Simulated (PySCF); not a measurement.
**U⁷⁰⁺, Np⁷¹⁺: ionisation energies with spin-orbit coupling**

Each state of these ions is computed at each level; their differences give the ionisation energy. How far do the methods differ?

Program: PySCF 2.14.0. Level of theory: two-component X2C-1e, generalised determinants. These are calculated values, not measurements, unless marked.

## (1) The atom as given

| Property | Result |
| --- | --- |
| Elements | uranium (Z = 92), neptunium (Z = 93) |
| Basis | one for each species, given in its step |
| Hamiltonian | two-component X2C-1e, Gaussian nucleus, no Breit or QED terms; spin-orbit coupling, run by run: off; screened by Boettger's factors |
| Core shells frozen in the correlated runs | [Ne] (for U⁷⁰⁺) |
| State 1 | U⁷⁰⁺: [Ar] 3d4; 3d3/2 filled at m_j = -3/2, -1/2, +1/2, +3/2 |
| State 2 | Np⁷¹⁺: [Ar] 3d4; 3d3/2 filled at m_j = -3/2, -1/2, +1/2, +3/2 |
| Needed too, but not shown | U⁷¹⁺ [Ar] 3d3 (4F), Np⁷²⁺ [Ar] 3d3 (4F) |
| Methods | GHF, GMP2 |

Outer shells as boxes (Hund's rule):

U70+ [Ar] 3d4
```
[Ar] core
3d [↑ ][↑ ][↑ ][↑ ][  ]
```

Np71+ [Ar] 3d4
```
[Ar] core
3d [↑ ][↑ ][↑ ][↑ ][  ]
```

All steps ran in one process of a driver on top of PySCF, which takes the settings above as its task.

It was started by

```console
$ OMP_NUM_THREADS=1 python sorun2.py TASK.json OUT
```

The integrals over 115 functions and the set-up took 0.62 s of CPU time.

## (2) U⁷⁰⁺: the ladder of methods

Basis: an even-tempered Gaussian basis (15 s from 25 bohr⁻², ratio 2.8; 13 p from 33 bohr⁻², ratio 2.8; 8 d from 33 bohr⁻², ratio 2.8; 3 f from 110 bohr⁻², ratio 3).

Level: GHF (spin-free).

What it wrote:

```text
cycle= 1 E= -22566.1914157485  delta_E= -2.26e+04  |FDS-SDF|= 0.35
cycle= 2 E= -22566.2194756834  delta_E= -0.0281  |FDS-SDF|= 0.0124
cycle= 3 E= -22566.2195401164  delta_E= -6.44e-05  |FDS-SDF|= 0.00102
cycle= 4 E= -22566.2195403442  delta_E= -2.28e-07  |FDS-SDF|= 3.93e-05
cycle= 5 E= -22566.2195403452  delta_E= -1e-09  |FDS-SDF|= 1.78e-06
```

It took 5.5 s on 1 thread of Neoverse-V1, shared host, the integrals not counted.

Occupied spinors (without spin-orbit coupling the j labels only name the start):

| spinor shell | electrons | mean energy (eV) | weight of the nominal j | rms radius (bohr) |
| --- | --- | --- | --- | --- |
| 1s1/2 | 2 | -121812.1 | 1.000 | 0.0153 |
| 2s1/2 | 2 | -27250.7 | 1.000 | 0.0615 |
| 2p1/2 | 2 | -23614.4 | 0.667 | 0.0581 |
| 2p3/2 | 4 | -23604.3 | 0.833 | 0.0581 |
| 3s1/2 | 2 | -10376.1 | 1.000 | 0.152 |
| 3p1/2 | 2 | -9327.3 | 0.667 | 0.156 |
| 3p3/2 | 4 | -9315.6 | 0.833 | 0.156 |
| 3d3/2 | 4 | -8554.8 | 0.500 | 0.139 |

M_J = 0, ⟨J²⟩ = 4.000, ⟨L²⟩ = 6.000, ⟨S²⟩ = 6.000.

Level: GMP2 (spin-free).

No log was kept for this step.

It took 3.2 s on 1 thread of Neoverse-V1, shared host, the integrals not counted.

With 12 electrons correlated and 72 very high virtual spinors dropped, the MP2 correlation energy is -0.45648 hartree. Largest pairs: 3d3/2-3p3/2 -0.1182, 3p3/2-3p3/2 -0.0857, 3p1/2-3p3/2 -0.0696, 3d3/2-3p1/2 -0.0550, 3d3/2-3d3/2 -0.0405.

Level: GHF (screened spin-orbit).

What it wrote:

```text
cycle= 1 E= -22663.9341303941  delta_E= -2.27e+04  |FDS-SDF|= 0.838
cycle= 2 E= -22663.9801727637  delta_E= -0.046  |FDS-SDF|= 0.0151
cycle= 3 E= -22663.9802182649  delta_E= -4.55e-05  |FDS-SDF|= 0.000292
cycle= 4 E= -22663.9802182843  delta_E= -1.93e-08  |FDS-SDF|= 1.52e-05
```

Time after the integrals: 12 s (1 thread of Neoverse-V1, shared host).

Occupied spinors:

| spinor shell | electrons | mean energy (eV) | weight of the nominal j | rms radius (bohr) |
| --- | --- | --- | --- | --- |
| 1s1/2 | 2 | -121720.3 | 1.000 | 0.0153 |
| 2s1/2 | 2 | -27214.8 | 1.000 | 0.0615 |
| 2p1/2 | 2 | -26466.8 | 1.000 | 0.0515 |
| 2p3/2 | 4 | -22567.5 | 1.000 | 0.0608 |
| 3s1/2 | 2 | -10364.4 | 1.000 | 0.152 |
| 3p1/2 | 2 | -10074.5 | 1.000 | 0.144 |
| 3p3/2 | 4 | -9035.3 | 1.000 | 0.161 |
| 3d3/2 | 4 | -8658.0 | 1.000 | 0.137 |

M_J = 0, ⟨J²⟩ = 0.000, ⟨L²⟩ = 2.560, ⟨S²⟩ = 2.560.

Level: GMP2 (screened spin-orbit).

No log was kept for this step.

Time after the integrals: 1.2 s (1 thread of Neoverse-V1, shared host).

With 12 electrons correlated and 72 very high virtual spinors dropped, the MP2 correlation energy is -0.54066 hartree. Largest pairs: 3p3/2-3p3/2 -0.1774, 3d3/2-3p3/2 -0.1231, 3d3/2-3d3/2 -0.0818, 3p1/2-3p3/2 -0.0342, 3d3/2-3s1/2 -0.0312.

## (3) Np⁷¹⁺: the ladder of methods

Basis: an uncontracted even-tempered set (15 s from 26 bohr⁻², ratio 2.8; 13 p from 34 bohr⁻², ratio 2.8; 8 d from 34 bohr⁻², ratio 2.8; 3 f from 110 bohr⁻², ratio 3).

Level: GHF (spin-free).

What it wrote:

```text
cycle= 1 E= -23147.6342865520  delta_E= -2.31e+04  |FDS-SDF|= 0.356
cycle= 2 E= -23147.6624519375  delta_E= -0.0282  |FDS-SDF|= 0.0125
cycle= 3 E= -23147.6625149796  delta_E= -6.3e-05  |FDS-SDF|= 0.00102
cycle= 4 E= -23147.6625151960  delta_E= -2.16e-07  |FDS-SDF|= 3.78e-05
cycle= 5 E= -23147.6625151969  delta_E= -8.8e-10  |FDS-SDF|= 1.7e-06
```

It took 5.4 s on 1 thread of Neoverse-V1, shared host, the integrals not counted.

Occupied spinors (without spin-orbit coupling the j labels only name the start):

| spinor shell | electrons | mean energy (eV) | weight of the nominal j | rms radius (bohr) |
| --- | --- | --- | --- | --- |
| 1s1/2 | 2 | -125037.4 | 1.000 | 0.0150 |
| 2s1/2 | 2 | -28051.6 | 1.000 | 0.0605 |
| 2p1/2 | 2 | -24234.7 | 0.667 | 0.0573 |
| 2p3/2 | 4 | -24224.4 | 0.833 | 0.0573 |
| 3s1/2 | 2 | -10684.7 | 1.000 | 0.150 |
| 3p1/2 | 2 | -9586.7 | 0.667 | 0.154 |
| 3p3/2 | 4 | -9574.8 | 0.833 | 0.154 |
| 3d3/2 | 4 | -8788.7 | 0.500 | 0.137 |

M_J = 0, ⟨J²⟩ = 4.000, ⟨L²⟩ = 6.000, ⟨S²⟩ = 6.000.

Level: GMP2 (spin-free).

The driver printed no log here.

It took 2.4 s on 1 thread of Neoverse-V1, shared host, the integrals not counted.

With 12 electrons correlated and 72 very high virtual spinors dropped, the MP2 correlation energy is -0.45911 hartree. Largest pairs: 3d3/2-3p3/2 -0.1191, 3p3/2-3p3/2 -0.0859, 3p1/2-3p3/2 -0.0697, 3d3/2-3p1/2 -0.0555, 3d3/2-3d3/2 -0.0408.

Level: GHF (screened spin-orbit).

What it wrote:

```text
cycle= 1 E= -23252.6874261690  delta_E= -2.33e+04  |FDS-SDF|= 0.877
cycle= 2 E= -23252.7352489175  delta_E= -0.0478  |FDS-SDF|= 0.0157
cycle= 3 E= -23252.7352947256  delta_E= -4.58e-05  |FDS-SDF|= 0.00027
cycle= 4 E= -23252.7352947431  delta_E= -1.75e-08  |FDS-SDF|= 1.19e-05
```

It took 12 s on 1 thread of Neoverse-V1, shared host, the integrals not counted.

Occupied spinors:

| spinor shell | electrons | mean energy (eV) | weight of the nominal j | rms radius (bohr) |
| --- | --- | --- | --- | --- |
| 1s1/2 | 2 | -124939.7 | 1.000 | 0.0150 |
| 2s1/2 | 2 | -28013.6 | 1.000 | 0.0605 |
| 2p1/2 | 2 | -27250.7 | 1.000 | 0.0506 |
| 2p3/2 | 4 | -23137.9 | 1.000 | 0.0600 |
| 3s1/2 | 2 | -10672.3 | 1.000 | 0.150 |
| 3p1/2 | 2 | -10377.3 | 1.000 | 0.142 |
| 3p3/2 | 4 | -9280.5 | 1.000 | 0.159 |
| 3d3/2 | 4 | -8897.8 | 1.000 | 0.135 |

M_J = 0, ⟨J²⟩ = 0.000, ⟨L²⟩ = 2.569, ⟨S²⟩ = 2.569.

Level: GMP2 (screened spin-orbit).

This step left no log, only its results.

Time after the integrals: 1.2 s (1 thread of Neoverse-V1, shared host).

With 12 electrons correlated and 72 very high virtual spinors dropped, the MP2 correlation energy is -0.54307 hartree. Largest pairs: 3p3/2-3p3/2 -0.1778, 3d3/2-3p3/2 -0.1241, 3d3/2-3d3/2 -0.0819, 3p1/2-3p3/2 -0.0344, 3p3/2-3s1/2 -0.0314.

## (4) The energy differences

Ionisation energy: U⁷⁰⁺ [Ar] 3d4 [3d3/2^4, M_J = 0] → U⁷¹⁺ [Ar] 3d3 [3d3/2^3, M_J = 3/2].

| method | value (eV) | less the reference (eV) |
| --- | --- | --- |
| GHF (spin-free) | 8546.4 | -103.6 |
| GMP2 (spin-free) | 8546.4 | -103.6 |
| GHF (screened spin-orbit) | 8655.0 | +5.0 |
| GMP2 (screened spin-orbit) | 8655.9 | +5.9 |

Reference: 8650 ± 60 eV (theoretical estimate listed by NIST; NIST Atomic Spectra Database, ionization energies). For this ion Breit and QED terms and the two-electron picture change, all absent here, are large against electron correlation. The spin-free rows have the spin-orbit operator switched off.

Ionisation energy: Np⁷¹⁺ [Ar] 3d4 [3d3/2^4, M_J = 0] → Np⁷²⁺ [Ar] 3d3 [3d3/2^3, M_J = 3/2].

| method | value (eV) | less the reference (eV) |
| --- | --- | --- |
| GHF (spin-free) | 8780.2 | -109.8 |
| GMP2 (spin-free) | 8780.3 | -109.7 |
| GHF (screened spin-orbit) | 8894.9 | +4.9 |
| GMP2 (screened spin-orbit) | 8895.7 | +5.7 |

Reference: 8890 ± 60 eV (theoretical estimate listed by NIST; NIST Atomic Spectra Database, ionization energies). For this ion Breit and QED terms and the two-electron picture change, all absent here, are large against electron correlation. The spin-free rows have the spin-orbit operator switched off.

The differences also use runs on U⁷¹⁺ [Ar] 3d3 (4F), Np⁷²⁺ [Ar] 3d3 (4F), which are not shown here.

## (5) Results

| quantity | value |
| --- | --- |
| ionisation energy, U⁷⁰⁺ | GHF (spin-free) 8546.4, GMP2 (screened spin-orbit) 8655.9 eV; reference 8650 ± 60 |
| ionisation energy, Np⁷¹⁺ | GHF (spin-free) 8780.2, GMP2 (screened spin-orbit) 8895.7 eV; reference 8890 ± 60 |

**Reading.** For the first difference the methods span 109.48 eV, from GHF (spin-free) (8546.4) to GMP2 (screened spin-orbit) (8655.9). The reference is uncertain or not like for like (spin-orbit coupling or other relativistic terms), so no ranking of close methods is drawn. Spin-orbit coupling moves the first difference by +109.437 eV at GMP2. All values hold for this basis alone; no basis-set limit was taken.
